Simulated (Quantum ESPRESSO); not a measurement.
## GaGe: equation of state with LDA

Crystal: GaGe.

```
Ge Ga
1.0
     0.00000    2.89784    2.89784
     2.89784    0.00000    2.89784
     2.89784    2.89784    0.00000
Ge Ga
1 1
Direct
  0.00000 0.00000 0.00000
  0.25000 0.25000 0.25000
```

The cell comes from a database or a generator and needn't be the stable form of this composition.

```json
{
 "Program": "Quantum ESPRESSO 7.5",
 "Task": "equation of state",
 "Functional": "LDA",
 "Potentials or basis": "GBRV 1.5 LDA",
 "Cutoff": "762 eV",
 "Density cutoff": "6095 eV",
 "k mesh": "8 × 8 × 8",
 "Occupations": "fermi-dirac, width 0.05 eV",
 "Spin": "no spin polarisation",
 "Form of the LDA correlation": "PZ81",
 "Mixing beta": "0.5",
 "Most SCF iterations": "120",
 "SCF threshold": "4e-10 Ry"
}
```

The equilibrium volume is 22.45 Å³/atom (rough: see the caveat). The bulk modulus is 61 GPa (rough).

Energy against volume, from the lowest point:
```csv
volume (Å³/atom),energy (meV/atom)
22.875,0.00
23.361,5.06
23.848,13.31
24.335,24.37
24.821,37.93
25.308,53.68
25.795,71.34
```

All runs of the series together: 2.4 min on 2 threads of Arm Neoverse V1 (shared host).

Caveat: the minimum lies near or beyond the end of the volumes run.
